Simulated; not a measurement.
# IrS2: one candidate structure, part 2 of 2

Where does IrS2 go from the start given, structure listed in a database for this formula (Pnma, No. 62)?

DFT PBE, scalar-relativistic, plane waves, PAW. The steps go on from the part before.

## Step 3: The relaxation

File input.yaml:

```yaml
crystal:
  lattice:
    - [19.96275345, 0.0, 0.0]
    - [0.0, 3.58569476, 0.0]
    - [0.0, 0.0, 5.66252955]
  atoms:
    - { symbol: Ir, position: [0.80391746, 0.25, 0.94104573] }
    - { symbol: Ir, position: [0.19608254, 0.75, 0.05895427] }
    - { symbol: Ir, position: [0.69608254, 0.75, 0.44104573] }
    - { symbol: Ir, position: [0.30391746, 0.25, 0.55895427] }
    - { symbol: Ir, position: [0.57730613, 0.25, 0.92657031] }
    - { symbol: Ir, position: [0.42269387, 0.75, 0.07342969] }
    - { symbol: Ir, position: [0.92269387, 0.75, 0.42657031] }
    - { symbol: Ir, position: [0.07730613, 0.25, 0.57342969] }
    - { symbol: S, position: [0.49136998, 0.25, 0.22292644] }
    - { symbol: S, position: [0.50863002, 0.75, 0.77707356] }
    - { symbol: S, position: [0.00863002, 0.75, 0.72292644] }
    - { symbol: S, position: [0.99136998, 0.25, 0.27707356] }
    - { symbol: S, position: [0.2635329, 0.25, 0.17863762] }
    - { symbol: S, position: [0.7364671, 0.75, 0.82136238] }
    - { symbol: S, position: [0.2364671, 0.75, 0.67863762] }
    - { symbol: S, position: [0.7635329, 0.25, 0.32136238] }
    - { symbol: S, position: [0.35884653, 0.25, 0.93695433] }
    - { symbol: S, position: [0.64115347, 0.75, 0.06304567] }
    - { symbol: S, position: [0.14115347, 0.75, 0.43695433] }
    - { symbol: S, position: [0.85884653, 0.25, 0.56304567] }
    - { symbol: S, position: [0.62342836, 0.25, 0.54604613] }
    - { symbol: S, position: [0.37657164, 0.75, 0.45395387] }
    - { symbol: S, position: [0.87657164, 0.75, 0.04604613] }
    - { symbol: S, position: [0.12342836, 0.25, 0.95395387] }
basis:
  ecutwfc: 420
kpoints:
  mp_grid: { grid: [2, 10, 6] }
hamiltonian:
  xc: pbe
scf:
  occupations: { method: gaussian, width: 0.02 }
output:
  forces: true
  stress: true
  eigenvalues: true
relax:
  adjacent_minimum: "off"
  f_tol: 0.01
  max_steps: 80
  cell: { stress_tol: 0.05 }
```

Run with:

```bash
$ dft run input.yaml --threads 4 --pin off --max-ram 10240MiB --backend cpu --events-out ev --progress --plain --runs-dir out
```

The program printed:

```text
Warning: RAYON_NUM_THREADS=4 ignored (pool sized by the plan → 4); use --threads N
Engine: dft, aarch64-unknown-linux-gnu
Pseudopotentials: kind: paw
Pseudopotential: Ir, paw, valence charge 17, recommended cutoff 420 eV (normal), Ir.paw
Pseudopotential: S, paw, valence charge 6, recommended cutoff 420 eV (normal), S.paw
Functional definition: PBE
  parameter kappa = 0.804
  parameter beta = 0.06672455060314922
  exchange = pbe_x(kappa = kappa, mu = beta*pi^2/3)
  correlation = pbe_c(beta = beta)
Crystal: 24 atoms, lattice volume = 405.326 Å³
Basis set: ecut = 420 eV, 7879 PW (Γ), exchange–correlation on 270×48×80 points (8 copies of the dense FFT grid, shifted against one another)
Bands: 140, of which v1, the nominal top of the filled ones, is band 116 counted from 1 (115 counted from 0)
Symmetry: 8 space group operations
Space group: Pnma (ITA 62), of the structure as read, at distance tolerance 7.4e-5 Å
k-points: 48 of 120
Non-local potential: Ir, projectors of the file, l = 0: 3, l = 1: 2, l = 2: 2, l = 3: 1
Non-local potential: S, projectors of the file, l = 0: 2, l = 1: 2, l = 2: 2
PAW form: soft (Blöchl's): semilocal exchange-correlation on the pseudo side does not see the compensation charge
PAW one-centre angular grid: Ir, 590 points (default); XC on 64 Gauss nodes
PAW one-centre angular grid: S, 110 points (default); XC on 64 Gauss nodes
Initial density: superposition of atomic densities (neutral atoms: chi_scale 0, normalization atom), corrected by the library's trained network
Initial wavefunctions: pseudopotential atomic-orbital guess
Functional: x = pbe(κ = 0.804, μ = 0.2195149727645171), c = pbe(β = 0.06672455060314922)
SCF iter   1: F=—  HF=-109925.273732 eV  |F-HF|=—  |Δ(HF+E_count)|=         —  Δρ=6.44e-3  dr2=2.18e-1  ethr=1.77e-3  ⟨swp⟩=6.0  Hψ=25258  notcnv=0  defer=42
preconditioner: auto → Resta (q_TF=auto, 2.486 Å⁻¹)  ε∞=9.0  [insulator: Δε(μ)=0.640 eV  Ē_g=8.468 eV  σ=0.020 eV  W_gap=1.00  n_scr=116 (ndim 8)  ℏωp=23.9 eV  f_vac=0.015  D(μ)=0.00/eV (n_scr^D=0)  ε∞_Penn≈9.0]
SCF iter   2: F=—  HF=-109925.251534 eV  |F-HF|=—  |Δ(HF+E_count)|=   2.22e-2  Δρ=3.45e-3  dr2=2.65e-2  ethr=9.40e-5  ⟨swp⟩=2.0  Hψ=8888  notcnv=0  defer=921
SCF iter   3: F=—  HF=-109925.250173 eV  |F-HF|=—  |Δ(HF+E_count)|=   1.36e-3  Δρ=1.44e-3  dr2=9.07e-3  ethr=1.14e-5  ⟨swp⟩=2.0  Hψ=9071  notcnv=0  defer=922
SCF iter   4: F=—  HF=-109925.250191 eV  |F-HF|=—  |Δ(HF+E_count)|=   1.83e-5  Δρ=4.78e-4  dr2=1.23e-3  ethr=3.91e-6  ⟨swp⟩=2.0  Hψ=8935  notcnv=0  defer=922
SCF iter   5: F=—  HF=-109925.250152 eV  |F-HF|=—  |Δ(HF+E_count)|=   3.91e-5  Δρ=1.55e-4  dr2=1.38e-4  ethr=5.31e-7  ⟨swp⟩=2.0  Hψ=8966  notcnv=0  defer=922
SCF iter   6: F=—  HF=-109925.250189 eV  |F-HF|=—  |Δ(HF+E_count)|=   3.71e-5  Δρ=7.24e-5  dr2=3.70e-5  ethr=5.96e-8  ⟨swp⟩=2.0  Hψ=9109  notcnv=0  defer=922
SCF iter   7: F=—  HF=-109925.250592 eV  |F-HF|=—  |Δ(HF+E_count)|=   4.03e-4  Δρ=2.55e-5  dr2=4.01e-6  ethr=1.60e-8  ⟨swp⟩=2.0  Hψ=9132  notcnv=0  defer=922
SCF iter   8: F=—  HF=-109925.250596 eV  |F-HF|=—  |Δ(HF+E_count)|=   4.40e-6  Δρ=5.93e-6  dr2=2.21e-7  ethr=1.73e-9  ⟨swp⟩=2.0  Hψ=9619  notcnv=0  defer=922
SCF iter   9: F=-109925.250597 eV  HF=-109925.250597 eV  |F-HF|=1.83e-8  |Δ(HF+E_count)|=   3.30e-7  Δρ=1.74e-6  dr2=1.73e-8  ethr=4.31e-11  ⟨swp⟩=10.4  Hψ=30347  notcnv=0
SCF 1 converged in 9 iterations: F = -109925.250597 eV  dr2 = 1.73e-8
relax step   1: F+E_penalty+E_count = -109925.25059664 eV  Δ(F+E_penalty+E_count) = +0.000e0 eV  max|allowed force component| = 9.820e-2 eV/Å  Δτ_max = 0.0000 Å  P = +1.767 GPa  Ω = 405.326 Å³  (9 SCF iters, dr2 threshold 1.00e-7 eV, accepted)
[... from here on, the SCF cycles and remarks between the steps are left out ...]
relax step   2: F+E_penalty+E_count = -109925.26418812 eV  Δ(F+E_penalty+E_count) = -1.359e-2 eV  max|allowed force component| = 1.550e-1 eV/Å  Δτ_max = 0.0286 Å  P = -0.371 GPa  Ω = 411.968 Å³  energy of the carried Pulay correction = -1.298e-3 eV  (7 SCF iters, dr2 threshold 2.40e-6 eV, accepted)
relax step   3: F+E_penalty+E_count = -109925.28302125 eV  Δ(F+E_penalty+E_count) = -1.883e-2 eV  max|allowed force component| = 6.135e-2 eV/Å  Δτ_max = 0.0206 Å  P = -0.014 GPa  Ω = 410.189 Å³  energy of the carried Pulay correction = -9.526e-4 eV  (6 SCF iters, dr2 threshold 2.37e-6 eV, accepted)
relax step   4: F+E_penalty+E_count = -109925.28259017 eV  Δ(F+E_penalty+E_count) = +4.311e-4 eV  max|allowed force component| = 8.823e-2 eV/Å  Δτ_max = 0.0186 Å  P = -0.037 GPa  Ω = 410.849 Å³  energy of the carried Pulay correction = -1.081e-3 eV  (7 SCF iters, dr2 threshold 2.35e-7 eV, rejected (line search))
relax step   5: F+E_penalty+E_count = -109925.28660714 eV  Δ(F+E_penalty+E_count) = -3.586e-3 eV  max|allowed force component| = 1.580e-2 eV/Å  Δτ_max = 0.0091 Å  P = -0.018 GPa  Ω = 410.571 Å³  energy of the carried Pulay correction = -1.027e-3 eV  (10 SCF iters, accepted)
relax step   6: F+E_penalty+E_count = -109925.28681558 eV  Δ(F+E_penalty+E_count) = -2.084e-4 eV  max|allowed force component| = 4.573e-3 eV/Å  Δτ_max = 0.0029 Å  P = -0.003 GPa  Ω = 410.601 Å³  energy of the carried Pulay correction = -1.033e-3 eV  (7 SCF iters, dr2 threshold 1.56e-8 eV, accepted)
relax step   7: F+E_penalty+E_count = -109925.28779210 eV  Δ(F+E_penalty+E_count) = -9.765e-4 eV  max|allowed force component| = 4.559e-3 eV/Å  Δτ_max = 0.0000 Å  P = -0.005 GPa  Ω = 410.601 Å³  stress off target by 1.33e-2 GPa  SCF on the basis re-selected at this cell (its energy is not comparable with the rows above)  (6 SCF iters)
basis re-selected at this cell: Δ(F+E_penalty+E_count) = -9.765e-4 eV, ΔP = -0.002 GPa vs the last step (what re-selecting the basis moved, of the pressure what is left beyond the Pulay correction that the steps carried, after the strain that the cell walked since its last selection, with what the two solves' SCF thresholds leave and, on support functions, any second-order correction that the steps lacked; it is no measure of the basis error at this ecutwfc). The dense FFT grid was sized anew with the basis: this SCF ran on 135×25×40 points, the steps before it on 135×24×40, so part of this shift can come from that change (see relax.cell in the input reference). This SCF's stress stands 1.33e-2 GPa from its target on what of the cell is left free (relax.cell.stress_tol is 5.00e-2 GPa) and its largest allowed force component is 4.56e-3 eV/Å (relax.f_tol is 1.00e-2 eV/Å): within both
SCF converged after 6 iterations
Free energy (F): -109925.287792 eV
Harris-Foulkes:  -109925.287792 eV  (|F-HF|=1.46e-11)
Internal energy: -109925.287792 eV  (E = F + TS)
E sigma→0 (E₀):  -109925.287792 eV
Fermi energy:    12.506744 eV
--- Per-component energies (eV) ---
  E_band       = -1995.998681
  E_kinetic    = 6702.364884
  E_local      = -18731.164946  (includes V_loc(G=0)·N_el)
  E_nonlocal   = 1034.957163
  E_hartree    = 7367.749328
  E_xc         = -3698.042882
  E_vxc        = -3801.671967  (∫ρ·V_xc dr)
  E_paw        = -83392.563714  (= ΣΔE_a)
  E_vpaw       = -1935.984211  (= ΣTr[D̂ρ^β])
  E_aug_tail   = 0.000527  (compensation charges beyond the density's cutoff)
  E_ewald      = -19208.588151
  E_smearing   = -0.000000  (= −TS)
  E_closure    = -0.000000  (closes the sum)
  Σ components = -109925.287792   (vs F -109925.287792, Δ=0.00e0)
--- Forces (eV/Å), atoms counted from 1 ---
  atom   1  Ir     0.00107888     0.00000000    -0.00070038
  atom   2  Ir    -0.00107888     0.00000000     0.00070038
  atom   3  Ir    -0.00107888     0.00000000    -0.00070038
  atom   4  Ir     0.00107888     0.00000000     0.00070038
  atom   5  Ir    -0.00455888     0.00000000    -0.00263116
  atom   6  Ir     0.00455888     0.00000000     0.00263116
  atom   7  Ir     0.00455888     0.00000000    -0.00263116
  atom   8  Ir    -0.00455888     0.00000000     0.00263116
  atom   9  S     -0.00103812     0.00000000    -0.00202930
  atom  10  S      0.00103812     0.00000000     0.00202930
  atom  11  S      0.00103812     0.00000000    -0.00202930
  atom  12  S     -0.00103812     0.00000000     0.00202930
  atom  13  S      0.00202001     0.00000000     0.00316551
  atom  14  S     -0.00202001     0.00000000    -0.00316551
  atom  15  S     -0.00202001     0.00000000     0.00316551
  atom  16  S      0.00202001     0.00000000    -0.00316551
  atom  17  S     -0.00126555     0.00000000    -0.00162155
  atom  18  S      0.00126555     0.00000000     0.00162155
  atom  19  S      0.00126555     0.00000000    -0.00162155
  atom  20  S     -0.00126555     0.00000000     0.00162155
  atom  21  S      0.00032650     0.00000000     0.00375702
  atom  22  S     -0.00032650     0.00000000    -0.00375702
  atom  23  S     -0.00032650     0.00000000     0.00375702
  atom  24  S      0.00032650     0.00000000    -0.00375702
  max |Σ_I F_I| component: 1.63e-18 eV/Å
--- Stress (GPa, compression-positive) ---
       -0.009832       0.000000       0.000000
        0.000000       0.007720       0.000000
        0.000000       0.000000      -0.013341
  P = ⅓ Tr σ = -0.0052 GPa (-0.052 kbar)
--- Band table (eV; the first three rows and the last of 48) ---
  k-point 0: bands = ["-80.4981", "-80.4981", "-80.4980", "-80.4980", "-80.1478", "-80.1478", "-80.1476", "-80.1476", "-37.4947", "-37.4947", "-37.4908", "-37.4908", "-37.3993", "-37.3993", "-37.3978", "-37.3978", "-37.3334", "-37.3334", "-37.3318", "-37.3317", "-37.0912", "-37.0912", "-37.0886", "-37.0886", "-37.0840", "-37.0840", "-37.0747", "-37.0747", "-36.9647", "-36.9647", "-36.9645", "-36.9645", "-4.1451", "-4.1024", "-3.2321", "-3.0619", "-2.2132", "-2.1558", "-1.9541", "-1.4698", "-1.1837", "-1.0923", "-0.9580", "-0.7896", "-0.7616", "-0.4103", "-0.2027", "-0.1432", "4.3341", "4.6252", "4.6261", "4.6795", "4.7660", "4.8628", "5.2998", "5.3337", "5.4169", "5.6116", "5.9689", "5.9996", "6.0000", "6.0339", "6.0843", "6.3045", "6.3075", "6.4143", "6.5091", "6.5159", "6.7816", "6.7845", "7.2112", "7.4153", "7.4807", "8.0184", "8.1403", "8.2992", "8.3146", "8.3356", "8.3467", "8.5510", "8.5514", "8.5880", "8.7017", "8.8790", "9.0684", "9.1592", "9.3176", "9.3248", "9.5131", "9.5743", "9.6485", "9.6603", "9.8032", "9.8081", "9.8503", "9.8623", "9.9725", "10.0077", "10.0733", "10.1348", "10.2662", "10.3652", "10.4831", "10.5649", "10.8466", "10.8646", "10.9018", "10.9520", "10.9936", "10.9951", "11.0922", "11.2217", "11.2455", "11.2634", "11.9113", "12.1762", "12.7844", "12.9557", "13.1485", "13.2528", "13.9329", "13.9370", "14.0567", "14.3208", "14.3370", "14.3599", "14.6286", "14.6654", "14.7765", "15.1512", "15.2160", "15.2654", "15.5555", "15.5662", "15.7283", "16.0475", "16.3050", "16.7467", "16.8214", "16.9371"]
[... 3 lines left out ...]
--- Relaxed structure (6 steps of the walk, 5 accepted, 1 SCFs on fresh bases) ---
  F+E_penalty+E_count = -109925.28779210 eV   max|allowed force component| = 4.559e-3 eV/Å   (the final SCF, on the basis selected at the relaxed cell)
  cell:  # Å, volume = 410.6008 Å³
    - [20.030140187356125, 0.0, 0.0]
    - [0.0, 3.6087890564467964, 0.0]
    - [0.0, 0.0, 5.680339206496274]
  atoms:
    - { symbol: Ir, position: [0.8039990436899207, 0.24999999999999997, 0.9395984160715215] }
    - { symbol: Ir, position: [0.19600095631007938, 0.75, 0.06040158392847831] }
    - { symbol: Ir, position: [0.6960009563100795, 0.75, 0.4395984160715218] }
    - { symbol: Ir, position: [0.30399904368992064, 0.24999999999999997, 0.5604015839284782] }
    - { symbol: Ir, position: [0.5774840479460087, 0.24999999999999997, 0.9269336716594088] }
    - { symbol: Ir, position: [0.42251595205399134, 0.75, 0.07306632834059111] }
    - { symbol: Ir, position: [0.9225159520539913, 0.75, 0.4269336716594087] }
    - { symbol: Ir, position: [0.07748404794600873, 0.24999999999999997, 0.5730663283405911] }
    - { symbol: S, position: [0.49107461588088946, 0.24999999999999997, 0.2216168281049882] }
    - { symbol: S, position: [0.5089253841191106, 0.75, 0.7783831718950118] }
    - { symbol: S, position: [0.008925384119110494, 0.75, 0.721616828104988] }
    - { symbol: S, position: [0.9910746158808896, 0.24999999999999997, 0.2783831718950117] }
    - { symbol: S, position: [0.26264113902805103, 0.24999999999999997, 0.1814038970380818] }
    - { symbol: S, position: [0.7373588609719491, 0.75, 0.8185961029619179] }
    - { symbol: S, position: [0.23735886097194908, 0.75, 0.6814038970380818] }
    - { symbol: S, position: [0.7626411390280511, 0.24999999999999997, 0.3185961029619181] }
    - { symbol: S, position: [0.3595795482190659, 0.24999999999999997, 0.9366865686246072] }
    - { symbol: S, position: [0.6404204517809341, 0.75, 0.06331343137539266] }
    - { symbol: S, position: [0.1404204517809341, 0.75, 0.43668656862460736] }
    - { symbol: S, position: [0.859579548219066, 0.24999999999999997, 0.5633134313753926] }
    - { symbol: S, position: [0.6235866978255574, 0.24999999999999997, 0.5461115217865073] }
    - { symbol: S, position: [0.3764133021744427, 0.75, 0.45388847821349254] }
    - { symbol: S, position: [0.8764133021744429, 0.75, 0.04611152178650731] }
    - { symbol: S, position: [0.12358669782555731, 0.24999999999999997, 0.9538884782134925] }
```

Run time: 8.1 min. Hardware: 4 threads of Arm Neoverse V2, shared host; peak memory 2.6 GiB.

Relaxation path:

| step | E - E(step 1) (eV/cell) | largest force component (eV/Å) | pressure (GPa) | volume (Å³) |
| --- | --- | --- | --- | --- |
| 1 | 0.0000 | 0.0982 | 1.77 | 405.33 |
| 2 | -0.0136 | 0.1550 | -0.37 | 411.97 |
| 3 | -0.0324 | 0.0614 | -0.01 | 410.19 |
| 4 | -0.0320 | 0.0882 | -0.04 | 410.85 |
| 5 | -0.0360 | 0.0158 | -0.02 | 410.57 |
| 6 | -0.0362 | 0.0046 | 0.00 | 410.60 |
| 7 | -0.0372 | 0.0046 | -0.01 | 410.60 |

Step 1 is the start. Step 7 repeats the geometry before it on a plane-wave basis chosen anew for that cell, so its energy need not be comparable with the rows above. Step 4 was tried and not accepted.

|  | before | after | change |
| --- | --- | --- | --- |
| a (Å) | 19.963 | 20.030 | +0.3 % |
| b (Å) | 3.586 | 3.609 | +0.6 % |
| c (Å) | 5.663 | 5.680 | +0.3 % |
| volume (Å³/atom) | 16.89 | 17.11 | +1.3 % |
| shortest distance (Å) | 2.300 | 2.307 | +0.3 % |
| space group (0.01 Å) | Pnma | Pnma | same |

The run keeps the 8 symmetry operations of the start, so it could not have lowered the symmetry.

## Step 4: Changing settings: hubbard.sites [{species: Ir, l: d, u_eff: 2.0}], hubbard.double_counting fll, n_extra_bands 16

File input.yaml:

```yaml
crystal:
  lattice:
    - [20.0301401874, 0.0, 0.0]
    - [0.0, 3.6087890564, 0.0]
    - [0.0, 0.0, 5.6803392065]
  atoms:
    - { symbol: Ir, position: [0.8039990437, 0.25, 0.9395984161] }
    - { symbol: Ir, position: [0.1960009563, 0.75, 0.0604015839] }
    - { symbol: Ir, position: [0.6960009563, 0.75, 0.4395984161] }
    - { symbol: Ir, position: [0.3039990437, 0.25, 0.5604015839] }
    - { symbol: Ir, position: [0.5774840479, 0.25, 0.9269336717] }
    - { symbol: Ir, position: [0.4225159521, 0.75, 0.0730663283] }
    - { symbol: Ir, position: [0.9225159521, 0.75, 0.4269336717] }
    - { symbol: Ir, position: [0.0774840479, 0.25, 0.5730663283] }
    - { symbol: S, position: [0.4910746159, 0.25, 0.2216168281] }
    - { symbol: S, position: [0.5089253841, 0.75, 0.7783831719] }
    - { symbol: S, position: [0.0089253841, 0.75, 0.7216168281] }
    - { symbol: S, position: [0.9910746159, 0.25, 0.2783831719] }
    - { symbol: S, position: [0.262641139, 0.25, 0.181403897] }
    - { symbol: S, position: [0.737358861, 0.75, 0.818596103] }
    - { symbol: S, position: [0.237358861, 0.75, 0.681403897] }
    - { symbol: S, position: [0.762641139, 0.25, 0.318596103] }
    - { symbol: S, position: [0.3595795482, 0.25, 0.9366865686] }
    - { symbol: S, position: [0.6404204518, 0.75, 0.0633134314] }
    - { symbol: S, position: [0.1404204518, 0.75, 0.4366865686] }
    - { symbol: S, position: [0.8595795482, 0.25, 0.5633134314] }
    - { symbol: S, position: [0.6235866978, 0.25, 0.5461115218] }
    - { symbol: S, position: [0.3764133022, 0.75, 0.4538884782] }
    - { symbol: S, position: [0.8764133022, 0.75, 0.0461115218] }
    - { symbol: S, position: [0.1235866978, 0.25, 0.9538884782] }
basis:
  ecutwfc: 420
kpoints:
  mp_grid: { grid: [2, 10, 6] }
hamiltonian:
  xc: pbe
  hubbard: { sites: [{ species: Ir, l: d, u_eff: 2.0 }], double_counting: fll }
scf:
  occupations: { method: gaussian, width: 0.02 }
  n_extra_bands: 16
output:
  forces: true
  eigenvalues: true
  stress: true
```

Run with:

```bash
$ dft run input.yaml --threads 4 --pin off --max-ram 10240MiB --backend cpu --events-out ev --progress --plain --runs-dir out
```

The program printed (excerpt; [...] marks lines left out):

```text
Warning: RAYON_NUM_THREADS=4 ignored (pool sized by the plan → 4); use --threads N
Ir: projections on atomic orbitals take those of the free atom [Kr 4d10 4f14] 5s2 5p6 5d7 6s2, of charge +0.00 (hamiltonian.pseudopotentials.projection_atoms); the dataset's partial waves leave at most 8.4e-5 of an orbital's norm unspanned inside its sphere
S: projections on atomic orbitals take those of the free atom [Ne] 3s2 3p4, of charge +0.00 (hamiltonian.pseudopotentials.projection_atoms); the dataset's partial waves leave at most 1.6e-7 of an orbital's norm unspanned inside its sphere
scf.n_extra_bands = 16 over 116 filled bands (N_el = 232.0): the run solves 132 bands
[...]
[... 4 set-up lines as earlier in the session ...]
[...]
SCF converged after 12 iterations
Free energy (F): -109913.937145 eV
[...]
E sigma→0 (E₀):  -109913.937145 eV
Fermi energy:    12.358919 eV
[...]
--- Forces (eV/Å), atoms counted from 1 ---
  atom   1  Ir     0.08215080    -0.00000000     0.01398441
  atom   2  Ir    -0.08215080     0.00000000    -0.01398441
  atom   3  Ir    -0.08215080    -0.00000000     0.01398441
  atom   4  Ir     0.08215080     0.00000000    -0.01398441
  atom   5  Ir    -0.16614066     0.00000000    -0.05401956
  atom   6  Ir     0.16614066    -0.00000000     0.05401956
  atom   7  Ir     0.16614066     0.00000000    -0.05401956
  atom   8  Ir    -0.16614066    -0.00000000     0.05401956
[...]
--- Stress (GPa, compression-positive) ---
       -0.323948      -0.000000      -0.000000
       -0.000000       0.499446       0.000000
       -0.000000       0.000000       0.349592
  P = ⅓ Tr σ = 0.1750 GPa (1.750 kbar)
--- Band table (eV; the first three rows and the last of 48) ---
[...]
Occupation matrices written to <dir>
```

Wall time 83 s (4 threads of Arm Neoverse V2, shared host); peak memory 3.6 GiB.

```
    run     ending                                          energy change  pressure (GPa)  gap (eV)  force (eV/Å)  cycles     time
 step 3  converged                                                      0             0.0      0.53          0.01       -  8.1 min
variant  converged  +472.9 meV/atom (U changed: no physical gain or loss)             0.2      0.46          0.36      12     83 s
```

Changing the Hubbard U and band count moves the energy by +472.9 meV/atom, and the gap on the mesh goes from 0.53 to 0.46 eV and the largest force goes from 0.01 to 0.36 eV/Å. The U term adds an energy of its own, so the shift says nothing about which run is better.

## Step 5: Results

What follows sums up all 2 parts. Changes of volume or cell count from the first structure of part 1.

Formation energies count from the elements, computed with the same settings in runs not shown here.

| quantity | value |
| --- | --- |
| cell | a = 20.030 Å, b = 3.609 Å, c = 5.680 Å, α = 90.00°, β = 90.00°, γ = 90.00° |
| space group | Pnma (No. 62) |
| volume | 17.11 Å³/atom |
| gap on the mesh | 0.53 eV |
| formation energy from the elements | -0.410 eV/atom |

**Reading.** The space group stayed Pnma, and from the first guess the volume went from 16.89 to 17.11 Å³/atom. With -0.41 eV/atom it lies under the elements, which doesn't yet make it stable against other compounds of them. Spin-orbit coupling is left out, which matters for the bands of Ir.
